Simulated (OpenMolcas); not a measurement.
# Pd⁵⁺ among point charges: CASSCF and CASPT2 levels and susceptibility

Aim: the splitting of the states of Pd⁵⁺ in the field of 6 point charges, its lowest levels with spin-orbit coupling and its magnetic susceptibility.

The numbers are computed with OpenMolcas 26.06 (state-averaged CASSCF and CASPT2, spin-orbit coupling by RASSI with atomic mean-field integrals), except any that are marked as measured or tabulated.

### 1 What is computed

* Species: Pd⁵⁺ (palladium, Z = 46, 41 electrons)
* Basis: ANO-RCC-VDZP [6s5p3d1f], 43 functions
* Scalar Hamiltonian: DKH2, point nucleus
* Inactive shells: 1s 2s 2p 3s 3p 3d 4s 4p
* Active space: 5 electrons in 5 orbitals (4d)
* Some configurations of this space: 4d5
* Orbitals: optimised for each spin and parity, averaged over all roots

The outer shells:

4d5
```
4d [↑ ][↑ ][↑ ][↑ ][↑ ]
```

The ion sits among 6 point charges of -1.7 e arranged as an octahedron (Oh), 1.82 Å from the ion.

The work runs as a chain of OpenMolcas steps in one folder; each step below is one input file. Labels, J, g values, rates, χT and fits are worked out afterwards by a script from the matrices that RASSI stores. The input lists half of the charges; inversion (Group=XYZ) makes the rest.

### 2 Basis and integrals

a.inp reads:

```
&GATEWAY
Coord
1

Pd 0.0 0.0 0.0
Basis=ANO-RCC-VDZP
Group=XYZ
NoMove
AngMom=0.0 0.0 0.0
AMFI
XField
3 Angstrom 0
1.820000 0.000000 0.000000 -1.700000
0.000000 1.820000 0.000000 -1.700000
0.000000 0.000000 1.820000 -1.700000
&SEWARD
```

On the command line:

```bash
$ OMP_NUM_THREADS=1 MOLCAS_MEM=1689 MOLCAS_PROJECT=a pymolcas a.inp > a.log
```

The program printed:

```text
Basis set label: PD.ANO-RCC...6S5P3D1F.

      Electronic valence basis set:
      ------------------
      Associated Effective Charge  46.000000 au
      Associated Actual Charge     46.000000 au
      Nuclear Model: Point charge

      Shell  nPrim  nBasis  Cartesian Spherical Contaminant
         s      21       6        X
         p      18       5        X
         d      13       3                 X
         f       6       1                 X
                  Relativistic Douglas-Kroll-Hess integrals:
                    - DKH order of Hamiltonian: 2
                    - DKH order of Properties : 0
                  Atomic mean-field integrals
```

### 3 CASSCF: sextets of even parity, 1 root

a.inp reads:

```
&RASSCF
FileOrb=start.orb
Symmetry=1
Spin=6
nActEl=5 0 0
Inactive=9 9
Ras2=5 0
CIRoot=1 1 1
SDav=1
CIMx=300
Iter=120 100
PrWF=0.3
OrbListing=Nothing
MaxOrb=0
>>> COPY $Project.JobIph JOB001
```

start.orb holds the contracted functions of the basis, ordered by shell, or the orbitals of the step before.

The program printed:

```text
Wave function specifications:
      -----------------------------

      Number of closed shell electrons          36
      Number of electrons in active shells       5
      Max number of holes in RAS1 space          0
      Max nr of electrons in RAS3 space          0
      Number of inactive orbitals               18
      Number of active orbitals                  5
      Number of secondary orbitals              20
      Spin quantum number                      2.5
      State symmetry                             1
Orbital specifications:
      -----------------------

      Symmetry species                           1   2
                                                ag  au
      Frozen orbitals                            0   0
      Inactive orbitals                          9   9
      Active orbitals                            5   0
      RAS1 orbitals                              0   0
      RAS2 orbitals                              5   0
      RAS3 orbitals                              0   0
      Secondary orbitals                         7  13
      Deleted orbitals                           0   0
      Number of basis functions                 21  22
      Number of CSFs                             1
      Number of root(s) required                 1
      Iter CI   SX   CI       RASSCF       Energy    max ROT     max BLB   max BLB  Level Ln srch  Step   QN
          iter iter root      energy       change     param      element    value   shift minimum  type update
 Nr of preliminary CI iterations:   1
      Total energies have been shifted. Add                -5000.00 au
        1   1    6    1   -49.68956329    0.00E+00   2.57E-01*   9  12 2  7.44E-01*  0.00   0.00    SX    NO
        2   1    6    1   -50.72587495   -1.04E+00*  4.44E-02    9  15 2  1.83E-01*  0.00   0.00    SX    NO
        3   1    5    1   -50.75503667   -2.92E-02*  2.06E-03    9  15 2  2.44E-02*  0.00   0.00    SX    NO
        4   1    5    1   -50.75527281   -2.36E-04*  1.15E-03   11  18 1  1.74E-03*  0.00   0.00    SX    NO
        5   1    4    1   -50.75528068   -7.87E-06*  2.06E-04    7  13 2  8.76E-04*  0.00   0.79    QN   YES
        6   1    4    1   -50.75528142   -7.42E-07*  3.11E-06    9  12 2 -2.58E-05   0.00   1.01    QN   YES
        7   1    3    1   -50.75528143   -4.75E-10   2.41E-07    9  12 2 -1.30E-06   0.00   1.05    QN   YES
      Convergence after  7 iterations
        8   1    3    1   -50.75528143   -7.28E-12   2.41E-07    9  19 2  9.66E-08   0.00   1.05    QN   YES
      Natural orbitals and occupation numbers for root  1
      sym 1:   1.000000   1.000000   1.000000   1.000000   1.000000
::    RASSCF root number  1 Total energy:  -5050.75528143
```

### 4 Reference wave functions, quartets of even parity, 24 roots

a.inp reads:

```
&RASSCF
FileOrb=start.orb
Symmetry=1
Spin=4
nActEl=5 0 0
Inactive=9 9
Ras2=5 0
CIRoot=24 24 1
SDav=24
CIMx=300
Iter=120 100
PrWF=0.3
OrbListing=Nothing
MaxOrb=0
>>> COPY $Project.JobIph JOB002
```

On the command line:

```bash
$ OMP_NUM_THREADS=1 MOLCAS_MEM=1689 MOLCAS_PROJECT=a pymolcas a.inp > a.log
```

The program printed (excerpt; [...] marks lines left out):

```text
[...]
      Number of active orbitals                  5
[...]
      Spin quantum number                      1.5
[...]
      Active orbitals                            5   0
[...]
      Number of CSFs                            24
      Number of root(s) required                24
[...]
      Convergence after  7 iterations
[...]
      Natural orbitals and occupation numbers for root  1
      sym 1:   1.231653   1.007054   0.769013   1.641796   0.350483
      Natural orbitals and occupation numbers for root  2
      sym 1:   1.503564   0.493397   0.625914   1.376314   1.000811
      Natural orbitals and occupation numbers for root  3
      sym 1:   1.630750   0.353357   1.235770   1.013936   0.766186
::    RASSCF root number  1 Total energy:  -5050.62220706
::    RASSCF root number  2 Total energy:  -5050.62220706
::    RASSCF root number  3 Total energy:  -5050.62220706
[...]
::    RASSCF root number 21 Total energy:  -5050.50270720
::    RASSCF root number 22 Total energy:  -5050.49463801
::    RASSCF root number 23 Total energy:  -5050.49463801
::    RASSCF root number 24 Total energy:  -5050.49463801
```

### 5 Reference wave functions, doublets of even parity, 75 roots

a.inp reads:

```
&RASSCF
FileOrb=start.orb
Symmetry=1
Spin=2
nActEl=5 0 0
Inactive=9 9
Ras2=5 0
CIRoot=75 75 1
SDav=75
CIMx=300
Iter=120 100
PrWF=0.3
OrbListing=Nothing
MaxOrb=0
>>> COPY $Project.JobIph JOB003
```

The program printed (excerpt; [...] marks lines left out):

```text
[...]
      Number of active orbitals                  5
[...]
      Spin quantum number                      0.5
[...]
      Active orbitals                            5   0
[...]
      Number of CSFs                            75
      Number of root(s) required                75
[...]
      Convergence after  7 iterations
[...]
      Natural orbitals and occupation numbers for root  1
      sym 1:   0.189962   1.827409   0.147170   1.812197   1.023262
      Natural orbitals and occupation numbers for root  2
      sym 1:   1.810360   0.149896   0.187338   1.023998   1.828407
      Natural orbitals and occupation numbers for root  3
      sym 1:   1.778314   0.128068   0.239672   1.784933   1.069013
::    RASSCF root number  1 Total energy:  -5050.56778124
::    RASSCF root number  2 Total energy:  -5050.56778124
::    RASSCF root number  3 Total energy:  -5050.56778124
[...]
::    RASSCF root number 27 Total energy:  -5050.49275857
::    RASSCF root number 28 Total energy:  -5050.49275857
::    RASSCF root number 29 Total energy:  -5050.49150046
::    RASSCF root number 30 Total energy:  -5050.49150046
```

### 6 State interaction with spin-orbit coupling

a.inp reads:

```
&RASSI
NrOfJobIphs=3 1 24 75
1
1 2 3 4 5 6 7 8 9 10 11 12 13 14 15 16 17 18 19 20 21 22 23 24
1 2 3 4 5 6 7 8 9 10 11 12 13 14 15 16 17 18 19 20 21 22 23 24 25 26 27
28 29 30 31 32 33 34 35 36 37 38 39 40 41 42 43 44 45 46 47 48 49 50 51
52 53 54 55 56 57 58 59 60 61 62 63 64 65 66 67 68 69 70 71 72 73 74 75
IphNames
JOB001
JOB002
JOB003
EJob
SpinOrbit
DIPRint=1.0
SOCoupling=1000.0
Subsets=2
Property=9
'ANGMOM' 1 'ANGMOM' 2 'ANGMOM' 3 'MLTPL  1' 1 'MLTPL  1' 2 'MLTPL  1' 3
'AMFI' 1 'AMFI' 2 'AMFI' 3
SOProperty=3
'ANGMOM' 1 'ANGMOM' 2 'ANGMOM' 3
```

On the command line:

```bash
$ OMP_NUM_THREADS=1 MOLCAS_MEM=1689 MOLCAS_PROJECT=a pymolcas a.inp > a.log
```

The program printed (excerpt; [...] marks lines left out):

```text
SPIN-FREE ENERGIES:
  (Shifted by EMIN (a.u.) =      -5050.7552814251)
 SF State       Relative EMIN(au)   Rel lowest level(eV)    D:o, cm**(-1)      L_eff
     1             0.0000000000        0.0000000000              0.0000         0.0
     2             0.1330743693        3.6211380619          29206.4481         3.4
     3             0.1330743693        3.6211380619          29206.4481         3.4
     4             0.1330743693        3.6211380619          29206.4481         3.4
     5             0.1462806885        3.9805003159          32104.9002         3.9
     6             0.1462806885        3.9805003159          32104.9002         3.9
     7             0.1462806885        3.9805003159          32104.9002         3.9
     8             0.1505976915        4.0979719509          33052.3728         4.0
     9             0.1505976915        4.0979719509          33052.3728         4.0
    10             0.1509079317        4.1064140170          33120.4627         4.0
[...]
Eigenvalues of complex Hamiltonian:
   -----------------------------------
  (Shifted by EMIN (a.u.) =      -5050.7552814251)
 SO State       Relative EMIN(au)   Rel lowest level(eV)    D:o, cm**(-1)     J-value
     1            -0.0025482424        0.0000000000              0.0000         2.0
     2            -0.0025482424        0.0000000000              0.0000         2.0
     3            -0.0025448634        0.0000919461              0.7416         1.7
     4            -0.0025448634        0.0000919461              0.7416         2.1
     5            -0.0025448634        0.0000919461              0.7416         2.0
     6            -0.0025448634        0.0000919461              0.7416         2.1
     7             0.1255916854        3.4868650679          28123.4634         3.0
     8             0.1255916854        3.4868650679          28123.4634         3.0
     9             0.1290299361        3.5804246365          28878.0722         3.1
    10             0.1290299361        3.5804246365          28878.0722         3.2
    11             0.1290299361        3.5804246365          28878.0722         3.3
[...]
```

Time for these steps: 21 s (1 thread of Arm Neoverse V2, shared host).

States without spin-orbit coupling:

```tsv
state	degeneracy	E (cm-1)	free-ion L (%)
6A1	1	0	S (100)
4T1	3	29206	G (72)
4T2	3	32105	G (95)
4E	2	33052	G (100)
4A1	1	33120	G (100)
4T2	3	39233	D (91)
4E	2	40733	D (100)
2T2	3	41152	I (55)
4T1	3	42104	P (72)
2A2	1	44141	I (76)
2T1	3	44529	I (80)
2T2	3	45346	I (80)
2E	2	46331	I (90)
2A1	1	47432	I (100)
2T2	3	50498	D (42)
2E	2	51653	D (70)
2T1	3	53306	F (59)
4T1	3	55051	F (97)
4A2	1	55434	F (100)
2T2	3	55660	G (40)
4T2	3	57205	F (89)
2A2	1	57206	F (77)
2T1	3	57617	H (73)
2E	2	57893	G (67)
```

With spin-orbit coupling:

```json
{"E (cm-1)": "0.0", "Degeneracy": "2", "Label": "Γ7", "2S+1": "6", "g": "3.33 3.33 3.33"}
{"E (cm-1)": "0.7", "Degeneracy": "4", "Label": "Γ8", "2S+1": "6", "g": ""}
{"E (cm-1)": "28123", "Degeneracy": "2", "Label": "Γ7", "2S+1": "4", "g": "2.35 2.35 2.35"}
{"E (cm-1)": "28878", "Degeneracy": "4", "Label": "Γ8", "2S+1": "4", "g": ""}
{"E (cm-1)": "29080", "Degeneracy": "4", "Label": "Γ8", "2S+1": "4", "g": ""}
{"E (cm-1)": "29617", "Degeneracy": "2", "Label": "Γ6", "2S+1": "4", "g": "2.68 2.68 2.68"}
{"E (cm-1)": "31163", "Degeneracy": "2", "Label": "Γ7", "2S+1": "4", "g": "1.89 1.89 1.89"}
{"E (cm-1)": "31750", "Degeneracy": "4", "Label": "Γ8", "2S+1": "4", "g": ""}
{"E (cm-1)": "32372", "Degeneracy": "2", "Label": "Γ6", "2S+1": "4", "g": "4.51 4.51 4.51"}
{"E (cm-1)": "32515", "Degeneracy": "4", "Label": "Γ8", "2S+1": "4", "g": ""}
{"E (cm-1)": "32816", "Degeneracy": "4", "Label": "Γ8", "2S+1": "4", "g": ""}
{"E (cm-1)": "32928", "Degeneracy": "2", "Label": "Γ7", "2S+1": "4", "g": "2.26 2.26 2.26"}
{"E (cm-1)": "33232", "Degeneracy": "2", "Label": "Γ6", "2S+1": "4", "g": "0.83 0.83 0.83"}
{"E (cm-1)": "33253", "Degeneracy": "4", "Label": "Γ8", "2S+1": "4", "g": ""}
{"E (cm-1)": "37376", "Degeneracy": "4", "Label": "Γ8", "2S+1": "4", "g": ""}
{"E (cm-1)": "38438", "Degeneracy": "2", "Label": "Γ6", "2S+1": "4", "g": "2.34 2.34 2.34"}
{"E (cm-1)": "38798", "Degeneracy": "4", "Label": "Γ8", "2S+1": "4", "g": ""}
{"E (cm-1)": "38921", "Degeneracy": "2", "Label": "Γ7", "2S+1": "4", "g": "2.18 2.18 2.18"}
{"E (cm-1)": "39745", "Degeneracy": "4", "Label": "Γ8", "2S+1": "4", "g": ""}
{"E (cm-1)": "39782", "Degeneracy": "2", "Label": "Γ7", "2S+1": "2", "g": "0.56 0.56 0.56"}
{"E (cm-1)": "40405", "Degeneracy": "2", "Label": "Γ7", "2S+1": "4", "g": "1.49 1.49 1.49"}
{"E (cm-1)": "40492", "Degeneracy": "2", "Label": "Γ6", "2S+1": "4", "g": "0.29 0.29 0.29"}
{"E (cm-1)": "41978", "Degeneracy": "4", "Label": "Γ8", "2S+1": "2", "g": ""}
{"E (cm-1)": "42891", "Degeneracy": "4", "Label": "Γ8", "2S+1": "4", "g": ""}
```

The table of states holds 24 of 43 computed; the rest, higher up, is left out. Principal g values are given for doublets only; a zero marks a field direction without first-order Zeeman splitting.

Powder χT (cm³ K/mol): 4.30 at 2 K, 4.35 at 5 K, 4.36 at 10 K, 4.36 at 20 K, 4.36 at 50 K, 4.36 at 100 K, 4.36 at 150 K, 4.36 at 200 K, 4.36 at 250 K, 4.36 at 300 K.

A ligand-field fit to the states below 45000 cm-1 gives 10Dq = 6473 cm-1, B = 1082 cm-1 and C = 4440 cm-1 (C/B = 4.10), with a deviation of 57 cm-1.

[end of part 1 of 2]
